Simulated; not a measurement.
# C₃H₁₂AlP: a short trajectory

What does C₃H₁₂AlP do in its first 20 fs at constant energy, with the temperature set to 700 K?

Computed with an electronic-structure code, Gaussian basis. Level: revPBE/6-31G* with D4 dispersion.

### 1 The relaxed structure

The geometry comes from an earlier relaxation with PBE0-D4 in a triple-zeta def2 set; it is a stationary point, not always the lowest conformer.

17 atoms, charge 0, spin multiplicity 1.

Atoms are counted from 1 here; the program's logs count them from 0.

Bond lengths: C1–Al2 1.975 Å, C1–H6 1.097 Å, C1–H7 1.095 Å, C1–H8 1.095 Å, Al2–C3 1.975 Å, Al2–C4 1.975 Å, Al2–P5 2.609 Å, C3–H9 1.095 Å, C3–H10 1.095 Å, C3–H11 1.097 Å, C4–H12 1.095 Å, C4–H13 1.097 Å, C4–H14 1.095 Å, P5–H15 1.411 Å, P5–H16 1.411 Å, P5–H17 1.411 Å. Angles: Al2–C1–H6 109.9°, Al2–C1–H7 112.9°, Al2–C1–H8 112.9°, H6–C1–H7 106.5°, H6–C1–H8 106.5°, H7–C1–H8 107.7°, C1–Al2–C3 118.2°, C1–Al2–C4 118.2°, C1–Al2–P5 97.8°, C3–Al2–C4 118.2°, C3–Al2–P5 97.7°, C4–Al2–P5 97.8°, Al2–C3–H9 112.9°, Al2–C3–H10 112.9°, Al2–C3–H11 109.9°, H9–C3–H10 107.7°, H9–C3–H11 106.5°, H10–C3–H11 106.5° and more.

### 2 Dynamics

Contents of in.yaml:

```yaml
crystal:
  periodic: [false, false, false]
  atoms:
    - {symbol: C, position_ang: [-0.480019, 1.000492, -1.787477]}
    - {symbol: Al, position_ang: [0.342063, -0.092349, -0.362077]}
    - {symbol: C, position_ang: [1.923287, 0.632000, 0.574449]}
    - {symbol: C, position_ang: [0.124355, -2.053783, -0.446495]}
    - {symbol: P, position_ang: [-1.418453, 0.379304, 1.505150]}
    - {symbol: H, position_ang: [0.125778, 0.942210, -2.699663]}
    - {symbol: H, position_ang: [-0.547229, 2.061666, -1.526324]}
    - {symbol: H, position_ang: [-1.484783, 0.660899, -2.059368]}
    - {symbol: H, position_ang: [1.828710, 1.697178, 0.809557]}
    - {symbol: H, position_ang: [2.145387, 0.104168, 1.507656]}
    - {symbol: H, position_ang: [2.812286, 0.530943, -0.059532]}
    - {symbol: H, position_ang: [0.365812, -2.550756, 0.498768]}
    - {symbol: H, position_ang: [0.801386, -2.472991, -1.200393]}
    - {symbol: H, position_ang: [-0.887323, -2.358779, -0.733350]}
    - {symbol: H, position_ang: [-2.525008, 1.211196, 1.230221]}
    - {symbol: H, position_ang: [-2.131875, -0.692591, 2.083225]}
    - {symbol: H, position_ang: [-1.013475, 1.000895, 2.705853]}
basis:
  gaussian: {orbitals: "6-31G*"}
hamiltonian: {xc: {name: revPBE}, dispersion: d4}
md: {timestep: 1 fs, n_steps: 20, ensemble: nve, temperature: 700, initial_velocities: maxwell_boltzmann, seed: 856}
```

Started as:

```
$ dft run in.yaml --threads 4 --pin off --events-out ev --progress --plain --max-ram 11315MiB
```

Log:

```text
Functional definition: revPBE
  name "revPBE"
  cite "Zhang & Yang, Phys. Rev. Lett. 80, 890 (1998) doi:10.1103/PhysRevLett.80.890"
  cite "Perdew, Burke & Ernzerhof, Phys. Rev. Lett. 77, 3865 (1996) doi:10.1103/PhysRevLett.77.3865"
  parameter kappa = 1.245
  parameter beta = 0.06672455060314922
  exchange = pbe_x(kappa = kappa, mu = beta*pi^2/3)
  correlation = pbe_c(beta = beta)
1459 factors; their error is unknown
mean field evaluation 1: about -19169.2718 eV, gradient 8.7e1 eV
mean field evaluation 2: about -19092.0536 eV, gradient 1.6e2 eV
mean field evaluation 4: about -19187.3297 eV, gradient 8.3e0 eV
mean field evaluation 8: about -19187.5322 eV, gradient 1.2e-1 eV
mean field evaluation 16: about -19187.4665 eV, gradient 2.8e-4 eV
mean field -19187.46650494 eV, -705.1263883246 hartree, gradient 5.5e-5 eV, S^2 0.000000; 0 other end points of the search recorded, 0 dependent functions left out
the calculation of the forces begins
reference -19187.46655756 eV, -705.1263902585 hartree; 29, 29 occupied and 78, 78 virtual orbitals, 1459 factors
md step     0: t =     0.00 fs  T =   700.0 K  F+E_penalty+E_count = -19188.45084242 eV  E_kin = 1.357230 eV  conserved = -19187.09361243 eV  (27 SCF iters)
these checks for a lower state are left out or cut short: starts, cluster_reference, orbital_swaps, neighbouring_geometries, increment
1459 factors; their error is unknown
mean field -19187.35569236 eV, -705.1223160374 hartree, gradient 1.9e-5 eV, S^2 0.000000; 0 other end points of the search recorded, 0 dependent functions left out
the calculation of the forces begins
reference -19187.35574495 eV, -705.1223179700 hartree; 29, 29 occupied and 78, 78 virtual orbitals, 1459 factors
md step     1: t =     1.00 fs  T =   647.4 K  F+E_penalty+E_count = -19188.34087396 eV  E_kin = 1.255255 eV  conserved = -19187.08561863 eV  (27 SCF iters, 5 dispersion substeps)
these checks for a lower state are left out or cut short: starts, cluster_reference, orbital_swaps, neighbouring_geometries, increment
1459 factors; their error is unknown
mean field evaluation 32: about -19187.1809 eV, gradient 2.2e-5 eV
mean field -19187.18090263 eV, -705.1158926332 hartree, gradient 2.2e-5 eV, S^2 0.000000; 0 other end points of the search recorded, 0 dependent functions left out
the calculation of the forces begins
reference -19187.18095526 eV, -705.1158945675 hartree; 29, 29 occupied and 78, 78 virtual orbitals, 1459 factors
md step     2: t =     2.00 fs  T =   563.8 K  F+E_penalty+E_count = -19188.16672367 eV  E_kin = 1.093078 eV  conserved = -19187.07364570 eV  (27 SCF iters, 5 dispersion substeps)
these checks for a lower state are left out or cut short: starts, cluster_reference, orbital_swaps, neighbouring_geometries, increment
1459 factors; their error is unknown
mean field -19187.11352228 eV, -705.1134164511 hartree, gradient 2.3e-5 eV, S^2 0.000000; 0 other end points of the search recorded, 0 dependent functions left out
the calculation of the forces begins
reference -19187.11357502 eV, -705.1134183892 hartree; 29, 29 occupied and 78, 78 virtual orbitals, 1459 factors
md step     3: t =     3.00 fs  T =   528.6 K  F+E_penalty+E_count = -19188.09961892 eV  E_kin = 1.024845 eV  conserved = -19187.07477406 eV  (28 SCF iters, 5 dispersion substeps)
these checks for a lower state are left out or cut short: starts, cluster_reference, orbital_swaps, neighbouring_geometries, increment
1459 factors; their error is unknown
mean field -19187.14401407 eV, -705.1145370038 hartree, gradient 2.3e-5 eV, S^2 0.000000; 0 other end points of the search recorded, 0 dependent functions left out
the calculation of the forces begins
reference -19187.14406694 eV, -705.1145389468 hartree; 29, 29 occupied and 78, 78 virtual orbitals, 1459 factors
md step     4: t =     4.00 fs  T =   539.8 K  F+E_penalty+E_count = -19188.12997226 eV  E_kin = 1.046537 eV  conserved = -19187.08343493 eV  (28 SCF iters, 5 dispersion substeps)
these checks for a lower state are left out or cut short: starts, cluster_reference, orbital_swaps, neighbouring_geometries, increment
1459 factors; their error is unknown
mean field -19187.14704943 eV, -705.1146485511 hartree, gradient 2.2e-5 eV, S^2 0.000000; 0 other end points of the search recorded, 0 dependent functions left out
the calculation of the forces begins
reference -19187.14710244 eV, -705.1146504991 hartree; 29, 29 occupied and 78, 78 virtual orbitals, 1459 factors
md step     5: t =     5.00 fs  T =   539.7 K  F+E_penalty+E_count = -19188.13274078 eV  E_kin = 1.046434 eV  conserved = -19187.08630670 eV  (28 SCF iters, 5 dispersion substeps)
these checks for a lower state are left out or cut short: starts, cluster_reference, orbital_swaps, neighbouring_geometries, increment
1459 factors; their error is unknown
mean field -19187.06896138 eV, -705.1117788682 hartree, gradient 2.2e-5 eV, S^2 0.000000; 0 other end points of the search recorded, 0 dependent functions left out
the calculation of the forces begins
reference -19187.06901451 eV, -705.1117808206 hartree; 29, 29 occupied and 78, 78 virtual orbitals, 1459 factors
md step     6: t =     6.00 fs  T =   501.0 K  F+E_penalty+E_count = -19188.05476228 eV  E_kin = 0.971303 eV  conserved = -19187.08345936 eV  (28 SCF iters, 5 dispersion substeps)
these checks for a lower state are left out or cut short: starts, cluster_reference, orbital_swaps, neighbouring_geometries, increment
1459 factors; their error is unknown
mean field evaluation 64: about -19186.9483 eV, gradient 9.8e-5 eV
mean field -19186.94829511 eV, -705.1073444648 hartree, gradient 2.4e-5 eV, S^2 0.000000; 0 other end points of the search recorded, 0 dependent functions left out
the calculation of the forces begins
reference -19186.94834832 eV, -705.1073464201 hartree; 29, 29 occupied and 78, 78 virtual orbitals, 1459 factors
md step     7: t =     7.00 fs  T =   441.7 K  F+E_penalty+E_count = -19187.93471948 eV  E_kin = 0.856375 eV  conserved = -19187.07834424 eV  (28 SCF iters, 5 dispersion substeps)
these checks for a lower state are left out or cut short: starts, cluster_reference, orbital_swaps, neighbouring_geometries, increment
1459 factors; their error is unknown
mean field -19186.86700301 eV, -705.1043570351 hartree, gradient 2.4e-5 eV, S^2 0.000000; 0 other end points of the search recorded, 0 dependent functions left out
the calculation of the forces begins
reference -19186.86705623 eV, -705.1043589908 hartree; 29, 29 occupied and 78, 78 virtual orbitals, 1459 factors
md step     8: t =     8.00 fs  T =   402.8 K  F+E_penalty+E_count = -19187.85405588 eV  E_kin = 0.781017 eV  conserved = -19187.07303911 eV  (28 SCF iters, 5 dispersion substeps)
these checks for a lower state are left out or cut short: starts, cluster_reference, orbital_swaps, neighbouring_geometries, increment
1459 factors; their error is unknown
mean field -19186.90368763 eV, -705.1057051699 hartree, gradient 2.3e-5 eV, S^2 0.000000; 0 other end points of the search recorded, 0 dependent functions left out
the calculation of the forces begins
reference -19186.90374076 eV, -705.1057071226 hartree; 29, 29 occupied and 78, 78 virtual orbitals, 1459 factors
md step     9: t =     9.00 fs  T =   421.5 K  F+E_penalty+E_count = -19187.89104001 eV  E_kin = 0.817211 eV  conserved = -19187.07382949 eV  (28 SCF iters, 5 dispersion substeps)
these checks for a lower state are left out or cut short: starts, cluster_reference, orbital_swaps, neighbouring_geometries, increment
1459 factors; their error is unknown
mean field -19187.04154438 eV, -705.1107713120 hartree, gradient 2.1e-5 eV, S^2 0.000000; 0 other end points of the search recorded, 0 dependent functions left out
the calculation of the forces begins
reference -19187.04159736 eV, -705.1107732591 hartree; 29, 29 occupied and 78, 78 virtual orbitals, 1459 factors
md step    10: t =    10.00 fs  T =   488.0 K  F+E_penalty+E_count = -19188.02929590 eV  E_kin = 0.946090 eV  conserved = -19187.08320606 eV  (28 SCF iters, 5 dispersion substeps)
these checks for a lower state are left out or cut short: starts, cluster_reference, orbital_swaps, neighbouring_geometries, increment
1459 factors; their error is unknown
mean field -19187.14391972 eV, -705.1145335365 hartree, gradient 1.9e-5 eV, S^2 0.000000; 0 other end points of the search recorded, 0 dependent functions left out
the calculation of the forces begins
reference -19187.14397252 eV, -705.1145354770 hartree; 29, 29 occupied and 78, 78 virtual orbitals, 1459 factors
md step    11: t =    11.00 fs  T =   537.2 K  F+E_penalty+E_count = -19188.13256569 eV  E_kin = 1.041617 eV  conserved = -19187.09094824 eV  (28 SCF iters, 5 dispersion substeps)
these checks for a lower state are left out or cut short: starts, cluster_reference, orbital_swaps, neighbouring_geometries, increment
1459 factors; their error is unknown
mean field evaluation 96: about -19187.1399 eV, gradient 2.8e0 eV
mean field -19187.10233358 eV, -705.1130052741 hartree, gradient 2.0e-5 eV, S^2 0.000000; 0 other end points of the search recorded, 0 dependent functions left out
the calculation of the forces begins
reference -19187.10238623 eV, -705.1130072089 hartree; 29, 29 occupied and 78, 78 virtual orbitals, 1459 factors
md step    12: t =    12.00 fs  T =   518.5 K  F+E_penalty+E_count = -19188.09230951 eV  E_kin = 1.005264 eV  conserved = -19187.08704566 eV  (28 SCF iters, 5 dispersion substeps)
these checks for a lower state are left out or cut short: starts, cluster_reference, orbital_swaps, neighbouring_geometries, increment
1459 factors; their error is unknown
mean field -19186.97800120 eV, -705.1084361432 hartree, gradient 2.1e-5 eV, S^2 0.000000; 0 other end points of the search recorded, 0 dependent functions left out
the calculation of the forces begins
reference -19186.97805376 eV, -705.1084380747 hartree; 29, 29 occupied and 78, 78 virtual orbitals, 1459 factors
md step    13: t =    13.00 fs  T =   460.7 K  F+E_penalty+E_count = -19187.96951249 eV  E_kin = 0.893236 eV  conserved = -19187.07627692 eV  (27 SCF iters, 5 dispersion substeps)
these checks for a lower state are left out or cut short: starts, cluster_reference, orbital_swaps, neighbouring_geometries, increment
1459 factors; their error is unknown
mean field -19186.92493872 eV, -705.1064861331 hartree, gradient 2.3e-5 eV, S^2 0.000000; 0 other end points of the search recorded, 0 dependent functions left out
the calculation of the forces begins
reference -19186.92499125 eV, -705.1064880637 hartree; 29, 29 occupied and 78, 78 virtual orbitals, 1459 factors
md step    14: t =    14.00 fs  T =   434.9 K  F+E_penalty+E_count = -19187.91791602 eV  E_kin = 0.843204 eV  conserved = -19187.07471181 eV  (28 SCF iters, 5 dispersion substeps)
these checks for a lower state are left out or cut short: starts, cluster_reference, orbital_swaps, neighbouring_geometries, increment
1459 factors; their error is unknown
mean field -19186.96894018 eV, -705.1081031571 hartree, gradient 2.3e-5 eV, S^2 0.000000; 0 other end points of the search recorded, 0 dependent functions left out
the calculation of the forces begins
reference -19186.96899274 eV, -705.1081050885 hartree; 29, 29 occupied and 78, 78 virtual orbitals, 1459 factors
md step    15: t =    15.00 fs  T =   454.2 K  F+E_penalty+E_count = -19187.96307729 eV  E_kin = 0.880553 eV  conserved = -19187.08252412 eV  (28 SCF iters, 5 dispersion substeps)
these checks for a lower state are left out or cut short: starts, cluster_reference, orbital_swaps, neighbouring_geometries, increment
1459 factors; their error is unknown
mean field evaluation 128: about -19187.0000 eV, gradient 9.6e-4 eV
mean field -19186.99999296 eV, -705.1092443255 hartree, gradient 2.3e-5 eV, S^2 0.000000; 0 other end points of the search recorded, 0 dependent functions left out
the calculation of the forces begins
reference -19187.00004557 eV, -705.1092462591 hartree; 29, 29 occupied and 78, 78 virtual orbitals, 1459 factors
md step    16: t =    16.00 fs  T =   468.6 K  F+E_penalty+E_count = -19187.99506510 eV  E_kin = 0.908573 eV  conserved = -19187.08649188 eV  (28 SCF iters, 5 dispersion substeps)
these checks for a lower state are left out or cut short: starts, cluster_reference, orbital_swaps, neighbouring_geometries, increment
1459 factors; their error is unknown
mean field -19186.95047220 eV, -705.1074244711 hartree, gradient 2.3e-5 eV, S^2 0.000000; 0 other end points of the search recorded, 0 dependent functions left out
the calculation of the forces begins
reference -19186.95052490 eV, -705.1074264079 hartree; 29, 29 occupied and 78, 78 virtual orbitals, 1459 factors
md step    17: t =    17.00 fs  T =   444.6 K  F+E_penalty+E_count = -19187.94666119 eV  E_kin = 0.862075 eV  conserved = -19187.08458579 eV  (29 SCF iters, 5 dispersion substeps)
these checks for a lower state are left out or cut short: starts, cluster_reference, orbital_swaps, neighbouring_geometries, increment
1459 factors; their error is unknown
mean field -19186.84345629 eV, -705.1034917090 hartree, gradient 2.5e-5 eV, S^2 0.000000; 0 other end points of the search recorded, 0 dependent functions left out
the calculation of the forces begins
reference -19186.84350908 eV, -705.1034936490 hartree; 29, 29 occupied and 78, 78 virtual orbitals, 1459 factors
md step    18: t =    18.00 fs  T =   392.4 K  F+E_penalty+E_count = -19187.84115146 eV  E_kin = 0.760870 eV  conserved = -19187.08028176 eV  (29 SCF iters, 5 dispersion substeps)
these checks for a lower state are left out or cut short: starts, cluster_reference, orbital_swaps, neighbouring_geometries, increment
1459 factors; their error is unknown
mean field -19186.74851499 eV, -705.1000026806 hartree, gradient 2.6e-5 eV, S^2 0.000000; 0 other end points of the search recorded, 0 dependent functions left out
the calculation of the forces begins
reference -19186.74856781 eV, -705.1000046219 hartree; 29, 29 occupied and 78, 78 virtual orbitals, 1459 factors
1459 factors; their error is unknown
mean field evaluation 160: about -19186.8190 eV, gradient 2.5e-1 eV
mean field -19186.74851499 eV, -705.1000026806 hartree, gradient 2.5e-5 eV, S^2 0.000000; 1 other end points of the search recorded, 0 dependent functions left out
the calculation of the forces begins
reference -19186.74856781 eV, -705.1000046219 hartree; 29, 29 occupied and 78, 78 virtual orbitals, 1459 factors
md step    19: t =    19.00 fs  T =   346.9 K  F+E_penalty+E_count = -19187.74771791 eV  E_kin = 0.672563 eV  conserved = -19187.07515523 eV  (30 SCF iters, 5 dispersion substeps)
these checks for a lower state are left out or cut short: starts, cluster_reference, orbital_swaps, neighbouring_geometries, increment
1459 factors; their error is unknown
mean field -19186.74357571 eV, -705.0998211653 hartree, gradient 2.4e-5 eV, S^2 0.000000; 0 other end points of the search recorded, 0 dependent functions left out
the calculation of the forces begins
reference -19186.74362847 eV, -705.0998231045 hartree; 29, 29 occupied and 78, 78 virtual orbitals, 1459 factors
1459 factors; their error is unknown
mean field evaluation 192: about -19186.7434 eV, gradient 2.6e-1 eV
mean field -19186.74357571 eV, -705.0998211653 hartree, gradient 2.4e-5 eV, S^2 0.000000; 1 other end points of the search recorded, 0 dependent functions left out
the calculation of the forces begins
reference -19186.74362847 eV, -705.0998231045 hartree; 29, 29 occupied and 78, 78 virtual orbitals, 1459 factors
md step    20: t =    20.00 fs  T =   345.3 K  F+E_penalty+E_count = -19187.74389236 eV  E_kin = 0.669507 eV  conserved = -19187.07438540 eV  (31 SCF iters, 5 dispersion substeps)
Total energy: -19187.74394513 eV, -705.1365840635 hartree
Atom 0 at    -0.724854     1.037885    -1.823178 Å, force     1.186803    -1.942613    -0.062183 eV/Å
Atom 1 at     0.348509     0.013526    -0.321890 Å, force     0.408596    -0.028608    -0.662590 eV/Å
Atom 2 at     2.097696     0.477317     0.715664 Å, force    -0.536605     0.729777     0.550553 eV/Å
Atom 3 at     0.125275    -1.990908    -0.322417 Å, force     0.219906     0.310501     1.269024 eV/Å
Atom 4 at    -1.390777     0.345334     1.363537 Å, force     0.072698    -0.145819     0.837771 eV/Å
Atom 5 at    -0.277093     1.010208    -2.854963 Å, force    -0.090304     0.002374     0.629962 eV/Å
Atom 6 at    -1.029632     2.040783    -1.618970 Å, force    -0.414977     1.117384     0.305154 eV/Å
Atom 7 at    -1.602724     0.358325    -1.860332 Å, force    -0.176562     0.295782    -0.125831 eV/Å
Atom 8 at     2.158830     1.617460     0.962849 Å, force     0.203112    -1.624350    -0.414310 eV/Å
Atom 9 at     2.130709    -0.091146     1.736111 Å, force     0.139681     0.688479    -1.588776 eV/Å
Atom 10 at     2.957398     0.171108     0.033708 Å, force    -0.540898     0.339504     0.902526 eV/Å
Atom 11 at     0.768909    -2.413054     0.490731 Å, force    -0.231830     0.141286    -0.174371 eV/Å
Atom 12 at     0.435080    -2.492533    -1.197066 Å, force     1.174509    -0.529745    -1.803076 eV/Å
Atom 13 at    -0.838359    -2.483270    -0.233381 Å, force    -0.983902     0.194372     0.575441 eV/Å
Atom 14 at    -2.389569     1.340832     1.091310 Å, force     0.030643    -0.206080     0.486488 eV/Å
Atom 15 at    -2.153311    -0.760214     1.882870 Å, force    -0.098951     0.324132    -0.380414 eV/Å
Atom 16 at    -0.865337     0.693737     2.663807 Å, force    -0.361920     0.333624    -0.345368 eV/Å
Dipole moment:    -0.562769     0.136797     0.518270 e Å
```

Run time: 34 s. Hardware: 4 threads of Arm Neoverse V2, shared host.

### 3 The trajectory

Step by step, with energies from the first frame:

| time (fs) | T (K) | potential (meV) | conserved (meV) | Al2–P5 (Å) |
| --- | --- | --- | --- | --- |
| 0.0 | 700 | 0.0 | 0.00 | 2.609 |
| 1.0 | 647 | 110.0 | 7.99 | 2.596 |
| 2.0 | 564 | 284.1 | 19.97 | 2.583 |
| 3.0 | 529 | 351.2 | 18.84 | 2.570 |
| 4.0 | 540 | 320.9 | 10.18 | 2.557 |
| 5.0 | 540 | 318.1 | 7.30 | 2.544 |
| 6.0 | 501 | 396.1 | 10.15 | 2.532 |
| 7.0 | 442 | 516.1 | 15.27 | 2.520 |
| 8.0 | 403 | 596.8 | 20.57 | 2.509 |
| 9.0 | 421 | 559.8 | 19.78 | 2.500 |
| 10.0 | 488 | 421.5 | 10.41 | 2.491 |
| 11.0 | 537 | 318.3 | 2.66 | 2.484 |
| 12.0 | 518 | 358.5 | 6.57 | 2.477 |
| 13.0 | 461 | 481.3 | 17.34 | 2.471 |
| 14.0 | 435 | 532.9 | 18.90 | 2.466 |
| 15.0 | 454 | 487.8 | 11.09 | 2.461 |
| 16.0 | 469 | 455.8 | 7.12 | 2.457 |
| 17.0 | 445 | 504.2 | 9.03 | 2.453 |
| 18.0 | 392 | 609.7 | 13.33 | 2.450 |
| 19.0 | 347 | 703.1 | 18.46 | 2.447 |
| 20.0 | 345 | 706.9 | 19.23 | 2.445 |

Positions (Å) and forces (eV/Å) at 20.0 fs:

```xyz
17

C    -0.725    1.038   -1.823    1.187   -1.943   -0.062
Al    0.349    0.014   -0.322    0.409   -0.029   -0.663
C     2.098    0.477    0.716   -0.537    0.730    0.551
C     0.125   -1.991   -0.322    0.220    0.311    1.269
P    -1.391    0.345    1.364    0.073   -0.146    0.838
H    -0.277    1.010   -2.855   -0.090    0.002    0.630
H    -1.030    2.041   -1.619   -0.415    1.117    0.305
H    -1.603    0.358   -1.860   -0.177    0.296   -0.126
H     2.159    1.617    0.963    0.203   -1.624   -0.414
H     2.131   -0.091    1.736    0.140    0.688   -1.589
H     2.957    0.171    0.034   -0.541    0.340    0.903
H     0.769   -2.413    0.491   -0.232    0.141   -0.174
H     0.435   -2.493   -1.197    1.175   -0.530   -1.803
H    -0.838   -2.483   -0.233   -0.984    0.194    0.575
H    -2.390    1.341    1.091    0.031   -0.206    0.486
H    -2.153   -0.760    1.883   -0.099    0.324   -0.380
H    -0.865    0.694    2.664   -0.362    0.334   -0.345
```

### 4 What came out

```
                              quantity                          value
                                length             20 steps of 1.0 fs
     temperature, first and last frame                     700, 345 K
              temperature, second half  mean 445 K, from 345 to 537 K
                swing of the potential                        707 meV
largest change of the conserved energy                      20.57 meV
                       range of Al2–P5               2.445 to 2.609 Å
```

What this shows: The conserved energy moves by 20.57 meV, 2.9 % of the potential's swing, so the step is short enough for this stretch. Al2–P5 swings most, by 0.16 Å; no bond breaks. A run of 20 fs gives no averages.
